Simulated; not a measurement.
# C₃H₁₂FN₃Ti: one molecule under many settings

How do the results and run time of C₃H₁₂FN₃Ti respond when the settings are drawn wide?

Program: an electronic-structure code, Gaussian basis. Level of theory: the settings change from run to run. These are calculated values, not measurements.

## Step 1: The relaxed structure

The structure was relaxed beforehand with PBE0-D4 in a triple-zeta def2 set.

SMILES `C[NH][Ti]([F])([NH]C)[NH]C`, 20 atoms, charge 0, spin multiplicity 1.

Atoms are counted from 1 here; the program's logs count them from 0.

Bond lengths: C1–N2 1.445 Å, C1–H9 1.097 Å, C1–H10 1.094 Å, C1–H11 1.097 Å, N2–Ti3 1.881 Å, N2–H12 1.010 Å, Ti3–F4 1.796 Å, Ti3–N5 1.880 Å, Ti3–N7 1.880 Å, N5–C6 1.444 Å, N5–H13 1.016 Å, C6–H14 1.091 Å, C6–H15 1.097 Å, C6–H16 1.097 Å, N7–C8 1.445 Å, N7–H17 1.010 Å, C8–H18 1.097 Å, C8–H19 1.094 Å and more. Angles: N2–C1–H9 112.5°, N2–C1–H10 110.1°, N2–C1–H11 112.1°, H9–C1–H10 106.9°, H9–C1–H11 107.9°, H10–C1–H11 107.0°, C1–N2–Ti3 123.9°, C1–N2–H12 113.0°, Ti3–N2–H12 122.9°, N2–Ti3–F4 112.0°, N2–Ti3–N5 107.0°, N2–Ti3–N7 106.0°, F4–Ti3–N5 111.7°, F4–Ti3–N7 112.2°, N5–Ti3–N7 107.5°, Ti3–N5–C6 133.3°, Ti3–N5–H13 114.8°, C6–N5–H13 111.6° and more.

## Step 2: B2PLYP/def2-SVP

Options: relativity set to scalar, high accuracy.

Input file in.yaml:

```yaml
crystal:
  periodic: [false, false, false]
  atoms:
    - {symbol: C, position_ang: [2.138936, 1.331675, 0.712623]}
    - {symbol: N, position_ang: [1.381698, 0.259222, 0.107921]}
    - {symbol: Ti, position_ang: [-0.399911, -0.147668, 0.553281]}
    - {symbol: F, position_ang: [-0.677241, -0.105475, 2.326808]}
    - {symbol: N, position_ang: [-1.488230, 1.090465, -0.351227]}
    - {symbol: C, position_ang: [-1.237835, 2.044043, -1.405727]}
    - {symbol: N, position_ang: [-0.744605, -1.844194, -0.180801]}
    - {symbol: C, position_ang: [-0.292815, -3.077824, 0.422015]}
    - {symbol: H, position_ang: [3.004921, 0.966441, 1.277852]}
    - {symbol: H, position_ang: [1.509950, 1.885991, 1.415712]}
    - {symbol: H, position_ang: [2.500546, 2.052970, -0.031083]}
    - {symbol: H, position_ang: [1.931148, -0.304584, -0.524994]}
    - {symbol: H, position_ang: [-2.426110, 1.188930, 0.025910]}
    - {symbol: H, position_ang: [-0.207587, 1.942061, -1.749890]}
    - {symbol: H, position_ang: [-1.893402, 1.881912, -2.270699]}
    - {symbol: H, position_ang: [-1.378043, 3.080147, -1.072946]}
    - {symbol: H, position_ang: [-1.336434, -1.991829, -0.985686]}
    - {symbol: H, position_ang: [0.340899, -3.661553, -0.257711]}
    - {symbol: H, position_ang: [0.306197, -2.863799, 1.312476]}
    - {symbol: H, position_ang: [-1.123983, -3.717528, 0.742366]}
basis:
  gaussian: {orbitals: def2-SVP}
hamiltonian: {xc: {name: B2PLYP}, pseudopotentials: {relativity: scalar}}
accuracy: high
output: {forces: true}
```

Run with:

```bash
$ dft run in.yaml --threads 4 --pin off --events-out ev --progress --plain --max-ram 46080MiB --backend cpu
```

The program printed, cut to the lines that bear on the results:

```text
Functional definition: B2PLYP
  name "B2PLYP"
  cite "Grimme, J. Chem. Phys. 124, 034108 (2006) doi:10.1063/1.2148954"
  cite "Becke, Phys. Rev. A 38, 3098 (1988) doi:10.1103/PhysRevA.38.3098"
  cite "Lee, Yang & Parr, Phys. Rev. B 37, 785 (1988) doi:10.1103/PhysRevB.37.785"
[...]
4769 factors; integrals over basis functions are off by at most 6.5e-8 eV
[...]
mean field -33678.82195027 eV, -1237.6738783468 hartree, gradient 4.9e-8 eV, S^2 0.000000; 1 other end points of the search recorded, 0 dependent functions left out
12 core orbitals not correlated: weight in the atoms' cores, before any rotation towards them, 1.000 or more for the frozen orbitals, at most 0.000 for the correlated occupied ones
reference -33678.82199244 eV, -1237.6738798966 hartree; 29, 29 occupied and 148, 148 virtual orbitals, 4769 factors
second order -49.62280740 eV of doubles, -0.00000000 eV of singles
[...]
Total energy: -33692.22015044 eV, -1238.1662531214 hartree
Relativity: scalar
Atom 0 at     2.138936     1.331675     0.712623 Å, force    -0.072531    -0.074477    -0.046435 eV/Å
Atom 1 at     1.381698     0.259222     0.107921 Å, force    -0.224679     0.059937     0.104025 eV/Å
Atom 2 at    -0.399911    -0.147668     0.553281 Å, force    -0.095480    -0.009475     0.253208 eV/Å
Atom 3 at    -0.677241    -0.105475     2.326808 Å, force     0.036610     0.002452    -0.185696 eV/Å
Atom 4 at    -1.488230     1.090465    -0.351227 Å, force     0.242723    -0.115082    -0.002899 eV/Å
Atom 5 at    -1.237835     2.044043    -1.405727 Å, force    -0.018899    -0.096012     0.088613 eV/Å
Atom 6 at    -0.744605    -1.844194    -0.180801 Å, force     0.116140     0.177785     0.184529 eV/Å
Atom 7 at    -0.292815    -3.077824     0.422015 Å, force    -0.026754     0.130279    -0.043100 eV/Å
Atom 8 at     3.004921     0.966441     1.277852 Å, force     0.226436    -0.058560     0.130655 eV/Å
Atom 9 at     1.509950     1.885991     1.415712 Å, force    -0.132722     0.119375     0.160789 eV/Å
Atom 10 at     2.500546     2.052970    -0.031083 Å, force     0.117966     0.175087    -0.146923 eV/Å
Atom 11 at     1.931148    -0.304584    -0.524994 Å, force     0.182213    -0.187975    -0.220167 eV/Å
Atom 12 at    -2.426110     1.188930     0.025910 Å, force    -0.284898    -0.002825     0.133798 eV/Å
Atom 13 at    -0.207587     1.942061    -1.749890 Å, force     0.235897    -0.016849    -0.083424 eV/Å
Atom 14 at    -1.893402     1.881912    -2.270699 Å, force    -0.152640     0.003997    -0.216774 eV/Å
Atom 15 at    -1.378043     3.080147    -1.072946 Å, force    -0.041417     0.261543     0.043626 eV/Å
Atom 16 at    -1.336434    -1.991829    -0.985686 Å, force    -0.193248    -0.047760    -0.278591 eV/Å
Atom 17 at     0.340899    -3.661553    -0.257711 Å, force     0.137552    -0.175505    -0.143449 eV/Å
Atom 18 at     0.306197    -2.863799     1.312476 Å, force     0.128751     0.042073     0.196838 eV/Å
Atom 19 at    -1.123983    -3.717528     0.742366 Å, force    -0.181019    -0.188009     0.071380 eV/Å
Dipole moment:     0.060155    -0.033217    -0.491798 e Å
```

Run time: 78 s. Hardware: 4 threads of AMD EPYC 7R13, shared host; peak memory 1.8 GiB.

Largest force 0.342 eV/Å, dipole 2.39 D.

## Step 3: BLYP/def2-SVP

This run has atoms shaken by 0.08 Å, D4 dispersion, the search for lower states set to full.

Input file in.yaml:

```yaml
crystal:
  periodic: [false, false, false]
  atoms:
    - {symbol: C, position_ang: [2.058967, 1.341859, 0.631611]}
    - {symbol: N, position_ang: [1.453527, 0.173779, 0.122610]}
    - {symbol: Ti, position_ang: [-0.495320, -0.031766, 0.583468]}
    - {symbol: F, position_ang: [-0.782254, -0.064422, 2.342985]}
    - {symbol: N, position_ang: [-1.622527, 1.185520, -0.332097]}
    - {symbol: C, position_ang: [-1.361255, 2.060585, -1.506542]}
    - {symbol: N, position_ang: [-0.840975, -1.910763, -0.096509]}
    - {symbol: C, position_ang: [-0.410814, -3.042683, 0.512048]}
    - {symbol: H, position_ang: [2.987913, 0.835134, 1.310303]}
    - {symbol: H, position_ang: [1.412971, 1.839611, 1.332803]}
    - {symbol: H, position_ang: [2.358928, 2.150095, -0.003882]}
    - {symbol: H, position_ang: [1.945203, -0.086097, -0.623628]}
    - {symbol: H, position_ang: [-2.415259, 1.145879, -0.041966]}
    - {symbol: H, position_ang: [-0.312607, 2.019478, -1.731353]}
    - {symbol: H, position_ang: [-1.896337, 1.868395, -2.313459]}
    - {symbol: H, position_ang: [-1.351834, 3.086815, -1.018542]}
    - {symbol: H, position_ang: [-1.444848, -1.979317, -1.021497]}
    - {symbol: H, position_ang: [0.255902, -3.679911, -0.253708]}
    - {symbol: H, position_ang: [0.188422, -2.783492, 1.260120]}
    - {symbol: H, position_ang: [-1.210958, -3.820007, 0.820916]}
basis:
  gaussian: {orbitals: def2-SVP}
hamiltonian: {xc: {name: BLYP}, dispersion: d4}
scf: {lower_state_search: full}
output: {forces: true}
```

Same command.

The program printed, cut to the lines that bear on the results:

```text
Functional definition: BLYP
  name "BLYP"
  cite "Becke, Phys. Rev. A 38, 3098 (1988) doi:10.1103/PhysRevA.38.3098"
  cite "Lee, Yang & Parr, Phys. Rev. B 37, 785 (1988) doi:10.1103/PhysRevB.37.785"
[...]
2214 factors; their error is unknown
[...]
mean field -33595.85331635 eV, -1234.6248372887 hartree, gradient 1.2e-5 eV, S^2 0.000000; 4 other end points of the search recorded, 0 dependent functions left out
[...]
reference -33595.85384192 eV, -1234.6248566028 hartree; 41, 41 occupied and 148, 148 virtual orbitals, 2214 factors
Total energy: -33596.83324690 eV, -1234.6608490722 hartree
Atom 0 at     2.058967     1.341859     0.631611 Å, force     2.458640    -2.167351     3.364402 eV/Å
Atom 1 at     1.453527     0.173779     0.122610 Å, force    -5.308779     1.447112     2.854624 eV/Å
Atom 2 at    -0.495320    -0.031766     0.583468 Å, force     1.439073    -2.220898    -1.151227 eV/Å
[...]
Atom 10 at     2.358928     2.150095    -0.003882 Å, force     0.830486     0.654410    -1.337346 eV/Å
Atom 11 at     1.945203    -0.086097    -0.623628 Å, force     2.441993    -2.339853    -4.368498 eV/Å
Atom 12 at    -2.415259     1.145879    -0.041966 Å, force   -13.396242    -0.148623     4.537921 eV/Å
Atom 13 at    -0.312607     2.019478    -1.731353 Å, force     1.186394    -0.649998    -0.552687 eV/Å
Atom 14 at    -1.896337     1.868395    -2.313459 Å, force    -3.278521    -0.607876    -4.285838 eV/Å
Atom 15 at    -1.351834     3.086815    -1.018542 Å, force    -0.883332    -0.020275    -1.257197 eV/Å
Atom 16 at    -1.444848    -1.979317    -1.021497 Å, force     1.373427    -0.190293     2.170493 eV/Å
Atom 17 at     0.255902    -3.679911    -0.253708 Å, force    -0.649071     0.599630     1.213341 eV/Å
Atom 18 at     0.188422    -2.783492     1.260120 Å, force     2.988192     0.800608     4.185757 eV/Å
Atom 19 at    -1.210958    -3.820007     0.820916 Å, force     0.553159     0.782687     0.093555 eV/Å
Dipole moment:    -0.147077     0.236813    -0.592573 e Å
```

Run time: 12 s. Hardware: 4 threads of AMD EPYC 7R13, shared host; peak memory 0.39 GiB.

Largest force 14.507 eV/Å, dipole 3.15 D.

## Step 4: wB97X-V/6-31G*

This run has charge +1, multiplicity 2, atoms shaken by 0.08 Å.

Input file in.yaml:

```yaml
crystal:
  periodic: [false, false, false]
  atoms:
    - {symbol: C, position_ang: [2.095844, 1.296068, 0.765004]}
    - {symbol: N, position_ang: [1.405929, 0.390248, 0.147318]}
    - {symbol: Ti, position_ang: [-0.325415, -0.104413, 0.721625]}
    - {symbol: F, position_ang: [-0.750611, -0.040389, 2.297298]}
    - {symbol: N, position_ang: [-1.441050, 1.114696, -0.356414]}
    - {symbol: C, position_ang: [-1.208767, 2.117748, -1.460646]}
    - {symbol: N, position_ang: [-0.713530, -1.745114, -0.390976]}
    - {symbol: C, position_ang: [-0.254344, -3.055929, 0.169081]}
    - {symbol: H, position_ang: [3.056319, 1.033485, 1.354981]}
    - {symbol: H, position_ang: [1.653602, 1.881261, 1.450722]}
    - {symbol: H, position_ang: [2.320715, 1.993339, -0.031661]}
    - {symbol: H, position_ang: [1.894183, -0.396229, -0.460168]}
    - {symbol: H, position_ang: [-2.386351, 1.177765, -0.044772]}
    - {symbol: H, position_ang: [-0.101284, 1.786115, -1.642114]}
    - {symbol: H, position_ang: [-1.881359, 1.869756, -2.260530]}
    - {symbol: H, position_ang: [-1.493580, 3.100503, -1.105824]}
    - {symbol: H, position_ang: [-1.345871, -2.056865, -0.948291]}
    - {symbol: H, position_ang: [0.217691, -3.529533, -0.183351]}
    - {symbol: H, position_ang: [0.319140, -2.888545, 1.388372]}
    - {symbol: H, position_ang: [-1.024378, -3.741517, 0.771248]}
basis:
  gaussian: {orbitals: "6-31G*"}
total_charge: 1
magnetization: {spin_polarized: true, initial_magnetization: 1}
hamiltonian: {xc: {name: wB97X-V}}
output: {forces: true}
```

The command is unchanged.

The program printed, cut to the lines that bear on the results:

```text
Functional definition: wB97X-V
  name "wB97X-V"
  cite "Mardirossian & Head-Gordon, Phys. Chem. Chem. Phys. 16, 9904 (2014) doi:10.1039/C3CP54374A"
  cite "Becke, J. Chem. Phys. 107, 8554 (1997) doi:10.1063/1.475007"
  cite "Vydrov & Van Voorhis, J. Chem. Phys. 133, 244103 (2010) doi:10.1063/1.3521275"
[...]
      + integral(e_c_pw_opposite_spin*poly(b97_u_opposite, cos0, cos1)) + vv10(b, c)
1724 factors; integrals over basis functions are off by at most 1.1e-3 eV
410 factors; integrals over basis functions are off by at most 2.6e-5 eV
[...]
mean field -33587.92533509 eV, -1234.3334893512 hartree, gradient 2.0e-5 eV, S^2 0.771431; 4 other end points of the search recorded, 0 dependent functions left out
[...]
reference -33587.92533140 eV, -1234.3334892156 hartree; 41, 40 occupied and 124, 125 virtual orbitals, 1724 factors
Total energy: -33587.92533140 eV, -1234.3334892156 hartree
[...]
Atom 10 at     2.320715     1.993339    -0.031661 Å, force     1.252095     1.094783    -0.050248 eV/Å
Atom 11 at     1.894183    -0.396229    -0.460168 Å, force    -0.929177     2.466070     1.465458 eV/Å
Atom 12 at    -2.386351     1.177765    -0.044772 Å, force    -1.556000     0.060173     0.492875 eV/Å
Atom 13 at    -0.101284     1.786115    -1.642114 Å, force    -1.886047     1.995856    -0.579296 eV/Å
Atom 14 at    -1.881359     1.869756    -2.260530 Å, force    -0.359233    -0.286257    -0.851882 eV/Å
Atom 15 at    -1.493580     3.100503    -1.105824 Å, force     0.508722     0.602517     0.261217 eV/Å
Atom 16 at    -1.345871    -2.056865    -0.948291 Å, force    -5.909614    -1.347245    -5.391721 eV/Å
Atom 17 at     0.217691    -3.529533    -0.183351 Å, force    21.777895   -20.709215   -17.262672 eV/Å
Atom 18 at     0.319140    -2.888545     1.388372 Å, force    -0.851661     0.126820    -3.647123 eV/Å
Atom 19 at    -1.024378    -3.741517     0.771248 Å, force     0.468314     1.545781    -2.150761 eV/Å
Dipole moment:    -0.412745     0.690401    -0.542136 e Å
```

Run time: 54 s. Hardware: 4 threads of AMD EPYC 7R13, shared host; peak memory 1.3 GiB.

Largest force 38.070 eV/Å, ⟨S²⟩ 0.771.

## Step 5: B3LYP5/def2-TZVP

This run has atoms shaken by 0.03 Å, finite nuclei, a point charge of 0.50 e beside it.

Input file in.yaml:

```yaml
crystal:
  periodic: [false, false, false]
  atoms:
    - {symbol: C, position_ang: [2.122532, 1.323094, 0.690371]}
    - {symbol: N, position_ang: [1.421237, 0.246267, 0.130380]}
    - {symbol: Ti, position_ang: [-0.421223, -0.154538, 0.541840]}
    - {symbol: F, position_ang: [-0.648703, -0.129400, 2.341447]}
    - {symbol: N, position_ang: [-1.450385, 1.085564, -0.429357]}
    - {symbol: C, position_ang: [-1.193670, 2.045789, -1.410519]}
    - {symbol: N, position_ang: [-0.734427, -1.860182, -0.136905]}
    - {symbol: C, position_ang: [-0.300510, -3.091208, 0.434356]}
    - {symbol: H, position_ang: [3.032598, 0.941613, 1.278998]}
    - {symbol: H, position_ang: [1.613462, 1.927145, 1.441801]}
    - {symbol: H, position_ang: [2.503370, 2.055170, -0.045543]}
    - {symbol: H, position_ang: [1.930600, -0.327939, -0.575335]}
    - {symbol: H, position_ang: [-2.458049, 1.198394, 0.021713]}
    - {symbol: H, position_ang: [-0.204179, 1.996834, -1.733401]}
    - {symbol: H, position_ang: [-1.920323, 1.806049, -2.249811]}
    - {symbol: H, position_ang: [-1.359695, 3.068229, -1.110212]}
    - {symbol: H, position_ang: [-1.342289, -1.971970, -1.013223]}
    - {symbol: H, position_ang: [0.322824, -3.659386, -0.211010]}
    - {symbol: H, position_ang: [0.311928, -2.912954, 1.300737]}
    - {symbol: H, position_ang: [-1.056267, -3.757825, 0.757401]}
basis:
  gaussian: {orbitals: def2-TZVP, nuclear_model: gaussian, point_charges: [{charge: 0.50, position_ang: [6.945, -0.697, 0.243]}]}
hamiltonian: {xc: {name: B3LYP5}}
```

Run with:

```bash
$ dft run in.yaml --threads 4 --pin off --events-out ev --progress --plain --max-ram 46080MiB --backend cuda --devices 0, --max-vram 37GiB
```

The program printed, cut to the lines that bear on the results:

```text
Functional definition: B3LYP5
  name "B3LYP5"
  cite "Stephens, Devlin, Chabalowski & Frisch, J. Phys. Chem. 98, 11623 (1994) doi:10.1021/j100096a001"
  cite "Becke, Phys. Rev. A 38, 3098 (1988) doi:10.1103/PhysRevA.38.3098"
  cite "Lee, Yang & Parr, Phys. Rev. B 37, 785 (1988) doi:10.1103/PhysRevB.37.785"
  cite "Vosko, Wilk & Nusair, Can. J. Phys. 58, 1200 (1980) doi:10.1139/p80-159"
[...]
2152 factors; their error is unknown
[...]
mean field -33609.23599646 eV, -1235.1166417115 hartree, gradient 4.4e-5 eV, S^2 0.000000; 0 other end points of the search recorded, 0 dependent functions left out
reference -33609.23638163 eV, -1235.1166558663 hartree; 41, 41 occupied and 293, 293 virtual orbitals, 2152 factors
Total energy: -33609.23638163 eV, -1235.1166558663 hartree
```

Wall time 2.8 s (1 × H100 (card shared with other runs) with 4 threads of AMD EPYC 7R13, shared host); peak host memory 0.91 GiB.

## Step 6: r2SCAN/6-31G

Set apart from the defaults: high accuracy.

Input file in.yaml:

```yaml
crystal:
  periodic: [false, false, false]
  atoms:
    - {symbol: C, position_ang: [2.138936, 1.331675, 0.712623]}
    - {symbol: N, position_ang: [1.381698, 0.259222, 0.107921]}
    - {symbol: Ti, position_ang: [-0.399911, -0.147668, 0.553281]}
    - {symbol: F, position_ang: [-0.677241, -0.105475, 2.326808]}
    - {symbol: N, position_ang: [-1.488230, 1.090465, -0.351227]}
    - {symbol: C, position_ang: [-1.237835, 2.044043, -1.405727]}
    - {symbol: N, position_ang: [-0.744605, -1.844194, -0.180801]}
    - {symbol: C, position_ang: [-0.292815, -3.077824, 0.422015]}
    - {symbol: H, position_ang: [3.004921, 0.966441, 1.277852]}
    - {symbol: H, position_ang: [1.509950, 1.885991, 1.415712]}
    - {symbol: H, position_ang: [2.500546, 2.052970, -0.031083]}
    - {symbol: H, position_ang: [1.931148, -0.304584, -0.524994]}
    - {symbol: H, position_ang: [-2.426110, 1.188930, 0.025910]}
    - {symbol: H, position_ang: [-0.207587, 1.942061, -1.749890]}
    - {symbol: H, position_ang: [-1.893402, 1.881912, -2.270699]}
    - {symbol: H, position_ang: [-1.378043, 3.080147, -1.072946]}
    - {symbol: H, position_ang: [-1.336434, -1.991829, -0.985686]}
    - {symbol: H, position_ang: [0.340899, -3.661553, -0.257711]}
    - {symbol: H, position_ang: [0.306197, -2.863799, 1.312476]}
    - {symbol: H, position_ang: [-1.123983, -3.717528, 0.742366]}
basis:
  gaussian: {orbitals: 6-31G}
hamiltonian: {xc: {name: r2SCAN}}
accuracy: high
```

Run with:

```bash
$ dft run in.yaml --threads 4 --pin off --events-out ev --progress --plain --max-ram 46080MiB --backend cpu
```

The program printed:

```text
Functional definition: r2SCAN
  name "r2SCAN"
  cite "Furness, Kaplan, Ning, Perdew & Sun, J. Phys. Chem. Lett. 11, 8208 (2020) doi:10.1021/acs.jpclett.0c02405"
  cite "Furness, Kaplan, Ning, Perdew & Sun, J. Phys. Chem. Lett. 11, 9248 (2020) doi:10.1021/acs.jpclett.0c03077"
  parent r2scan
  parameter k0 = 0.174
  parameter k1 = 0.065
  parameter a1 = 4.9479
  exchange = r2scan_x(k0 = k0, k1 = k1, a1 = a1)
  correlation = r2scan_c
3256 factors; integrals over basis functions are off by at most 5.6e-9 eV
mean field evaluation 1: about -33578.1643 eV, gradient 1.1e2 eV
mean field evaluation 2: about -33148.0480 eV, gradient 4.6e2 eV
mean field evaluation 4: about -33587.5300 eV, gradient 9.0e1 eV
mean field evaluation 8: about -33602.9094 eV, gradient 2.8e-1 eV
mean field evaluation 16: about -33602.8858 eV, gradient 8.6e-4 eV
mean field -33602.88575304 eV, -1234.8832745701 hartree, gradient 3.2e-8 eV, S^2 0.000000; 0 other end points of the search recorded, 0 dependent functions left out
reference -33602.88575541 eV, -1234.8832746572 hartree; 41, 41 occupied and 75, 75 virtual orbitals, 3256 factors
Total energy: -33602.88575541 eV, -1234.8832746572 hartree
```

Wall time 14 s (4 threads of AMD EPYC 7R13, shared host); peak memory 0.68 GiB.

## Step 7: revPBE/STO-3G

Set apart from the defaults: finite nuclei.

Edit in.yaml of step 6 so:

```diff
@@ -24,4 +24,4 @@
 basis:
-  gaussian: {orbitals: 6-31G}
-hamiltonian: {xc: {name: r2SCAN}}
-accuracy: high
+  gaussian: {orbitals: STO-3G, nuclear_model: gaussian}
+hamiltonian: {xc: {name: revPBE}}
+output: {forces: true}
```

Same command.

The program printed, cut to the lines that bear on the results:

```text
Functional definition: revPBE
  name "revPBE"
  cite "Zhang & Yang, Phys. Rev. Lett. 80, 890 (1998) doi:10.1103/PhysRevLett.80.890"
  cite "Perdew, Burke & Ernzerhof, Phys. Rev. Lett. 77, 3865 (1996) doi:10.1103/PhysRevLett.77.3865"
[...]
911 factors; integrals over basis functions are off by at most 1.1e-4 eV
[...]
mean field -33234.78814441 eV, -1221.3559369587 hartree, gradient 3.3e-5 eV, S^2 0.000000; 0 other end points of the search recorded, 0 dependent functions left out
[...]
reference -33234.78818899 eV, -1221.3559385967 hartree; 41, 41 occupied and 24, 24 virtual orbitals, 911 factors
Total energy: -33234.78818899 eV, -1221.3559385967 hartree
Atom 0 at     2.138936     1.331675     0.712623 Å, force     0.742324     0.690959     0.312997 eV/Å
Atom 1 at     1.381698     0.259222     0.107921 Å, force    -2.258761    -0.230698     0.812019 eV/Å
[...]
Atom 10 at     2.500546     2.052970    -0.031083 Å, force     0.411091     0.609089    -0.494190 eV/Å
Atom 11 at     1.931148    -0.304584    -0.524994 Å, force     1.482551    -1.051238    -1.392034 eV/Å
Atom 12 at    -2.426110     1.188930     0.025910 Å, force    -2.138868     0.515558     0.507255 eV/Å
Atom 13 at    -0.207587     1.942061    -1.749890 Å, force     0.740399    -0.054381    -0.258279 eV/Å
Atom 14 at    -1.893402     1.881912    -2.270699 Å, force    -0.498858    -0.006493    -0.726391 eV/Å
Atom 15 at    -1.378043     3.080147    -1.072946 Å, force    -0.112182     0.862191     0.144094 eV/Å
Atom 16 at    -1.336434    -1.991829    -0.985686 Å, force    -1.254536    -0.656039    -1.813684 eV/Å
Atom 17 at     0.340899    -3.661553    -0.257711 Å, force     0.457800    -0.599442    -0.463804 eV/Å
Atom 18 at     0.306197    -2.863799     1.312476 Å, force     0.405179     0.151797     0.572051 eV/Å
Atom 19 at    -1.123983    -3.717528     0.742366 Å, force    -0.591100    -0.666603     0.241827 eV/Å
Dipole moment:    -0.040579    -0.027163    -0.075685 e Å
```

It took 2 s on 4 threads of AMD EPYC 7R13, shared host.

Largest force 2.550 eV/Å, dipole 0.43 D.

(Continued in part 2 of 2.)
